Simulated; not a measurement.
# Cs2LiScCl6: normal modes and further scans

This session takes Cs2LiScCl6 and sets out to relax the cell, compute the harmonic modes and push the atoms along a low mode and relax.

Method: DFT PBEsol, scalar-relativistic, plane waves, PAW.

## Step 1: The starting structure

The structure is cubic, space group Fm-3m (No. 225). Conventional cell: a = 10.412 Å, b = 10.412 Å, c = 10.412 Å, α = 90.00°, β = 90.00°, γ = 90.00°. Around Cs (site symmetry -43m) lie 12 Cl at 3.68 Å. Li (site symmetry m-3m) has 6 Cl at 2.69 Å as nearest neighbours. Sc (site symmetry m-3m) has 6 Cl at 2.52 Å as nearest neighbours. Around Cl (site symmetry 4mm) lie 1 Sc at 2.52 Å and 1 Li at 2.69 Å.

As a file:

```cif
data_structure
_symmetry_space_group_name_H-M 'Fm-3m'
_symmetry_Int_Tables_number 225
_cell_length_a 10.4119
_cell_length_b 10.4119
_cell_length_c 10.4119
_cell_angle_alpha 90.000
_cell_angle_beta 90.000
_cell_angle_gamma 90.000
_cell_volume 1128.73
loop_
_atom_site_label
_atom_site_type_symbol
_atom_site_symmetry_multiplicity
_atom_site_Wyckoff_symbol
_atom_site_fract_x
_atom_site_fract_y
_atom_site_fract_z
_atom_site_occupancy
Cs1 Cs 8 c 0.25000 0.25000 0.75000 1
Li1 Li 4 b 0.50000 0.00000 0.00000 1
Sc1 Sc 4 a 0.00000 0.00000 0.00000 1
Cl1 Cl 24 e 0.24186 0.00000 0.00000 1
```

Source of the structure: the Materials Project (structure only).

## Step 2: Quick check of gap, pressure and forces

File input.yaml:

```yaml
crystal:
  lattice:
    - [0.0, 5.205953, 5.205953]
    - [5.205953, 0.0, 5.205953]
    - [5.205953, 5.205953, 0.0]
  atoms:
    - { symbol: Cs, position: [0.75, 0.75, 0.75] }
    - { symbol: Cs, position: [0.25, 0.25, 0.25] }
    - { symbol: Li, position: [0.5, 0.5, 0.5] }
    - { symbol: Sc, position: [0.0, 0.0, 0.0] }
    - { symbol: Cl, position: [0.75814, 0.24186, 0.24186] }
    - { symbol: Cl, position: [0.24186, 0.24186, 0.75814] }
    - { symbol: Cl, position: [0.24186, 0.75814, 0.75814] }
    - { symbol: Cl, position: [0.24186, 0.75814, 0.24186] }
    - { symbol: Cl, position: [0.75814, 0.24186, 0.75814] }
    - { symbol: Cl, position: [0.75814, 0.75814, 0.24186] }
basis:
  ecutwfc: 420
kpoints:
  mp_grid: { grid: [4, 4, 4] }
hamiltonian:
  xc: pbesol
scf:
  occupations: { method: gaussian, width: 0.1 }
output:
  forces: true
  stress: true
  eigenvalues: true
```

Run with:

```
> dft run input.yaml --threads 2 --pin off --max-ram 5120MiB --backend cpu --events-out ev --progress --plain --runs-dir out
```

Standard output (excerpt; [...] marks lines left out):

```text
Warning: RAYON_NUM_THREADS=2 ignored (pool sized by the plan → 2); use --threads N
[...]
Pseudopotentials: kind: paw
Pseudopotential: Cs, paw, valence charge 9, recommended cutoff 420 eV (normal), Cs.paw
Pseudopotential: Li, paw, valence charge 3, recommended cutoff 420 eV (normal), Li.paw
Pseudopotential: Sc, paw, valence charge 11, recommended cutoff 420 eV (normal), Sc.paw
Pseudopotential: Cl, paw, valence charge 7, recommended cutoff 420 eV (normal), Cl.paw
Functional definition: PBEsol
[...]
Crystal: 10 atoms, lattice volume = 282.183 Å³
Basis set: ecut = 420 eV, 5577 PW (Γ), exchange–correlation on 100×100×100 points (8 copies of the dense FFT grid, shifted against one another)
[...]
E sigma→0 (E₀):  -19871.611719 eV
Fermi energy:    4.149885 eV
[...]
--- Forces (eV/Å), atoms counted from 1 ---
  atom   1  Cs     0.00000000    -0.00000000     0.00000000
  atom   2  Cs     0.00000000    -0.00000000     0.00000000
  atom   3  Li     0.00000000     0.00000000     0.00000000
  atom   4  Sc    -0.00000000    -0.00000000     0.00000000
  atom   5  Cl    -0.15953517    -0.00000000     0.00000000
  atom   6  Cl    -0.00000000    -0.00000000    -0.15953517
  atom   7  Cl     0.15953517     0.00000000    -0.00000000
  atom   8  Cl     0.00000000    -0.15953517     0.00000000
[...]
--- Stress (GPa, compression-positive) ---
       -1.840365      -0.000000       0.000000
       -0.000000      -1.840365      -0.000000
        0.000000      -0.000000      -1.840365
  P = ⅓ Tr σ = -1.8404 GPa (-18.404 kbar)
--- Band table (eV; the first three rows and the last of 8) ---
[...]
```

Wall time 7.7 s (2 threads of Arm Neoverse N1, shared host); peak memory 0.6 GiB.

The probe gives pressure -1.8 GPa, largest force 0.16 eV/Å, gap on this mesh 3.74 eV.

(Part 1 of 4 ends here.)
